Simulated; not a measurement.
Runs of the program on CuAs2. The structure is tetragonal, space group I4/mmm (No. 139). The conventional cell has a = 4.267 Å, b = 4.267 Å, c = 6.066 Å, α = 90.00°, β = 90.00°, γ = 90.00°. Around As (site symmetry -4m2) lie 4 Cu at 2.62 Å. Around Cu (site symmetry 4/mmm) lie 8 As at 2.62 Å. The cell comes from a database or a generator and needn't be the stable form of this composition.

```csv
screening (1/Å),gap on the mesh (eV),pressure (GPa)
0.3,none,-1.8
0.15,none,(a)
0.6,none,-0.8
0.2,none,(b)
0.4,none,-1.5
```

Alike in all rows: task single point; level HSE06 form with a typed share of exact exchange; potentials or basis built-in PAW; no spin polarisation; cell as given; k mesh 5 × 5 × 5; cutoff (eV) 420; smearing fermi-dirac 0.05 eV; the mesh is coarse, so values aren't converged.

Task: Fill in the values left out.

Result: (a) -2.4; (b) -2.2.

Caveats: all runs use coarse meshes; the PAW data sets come from PBE, with cores solved anew for the run's functional, which leaves a small shift of forces and pressure; the thresholds are loose for stress.

A k mesh can miss the band edges, and the runs leave out spin-orbit coupling on As.

A gap of «none» marks a metal or a gap under the smearing width.

Cost: 5 timed runs behind this (inputs of 3 atoms) needed 27 to 32 s of wall time each (median 30 s), on 2 threads of Intel Xeon 6975P-C (Granite Rapids). Launch command: `dft run input.yaml --threads 2 --pin off --max-ram 5632MiB --backend cpu --events-out ev --progress --plain --runs-dir out`. The hosts were shared, so the times are rough. The program was a development build.
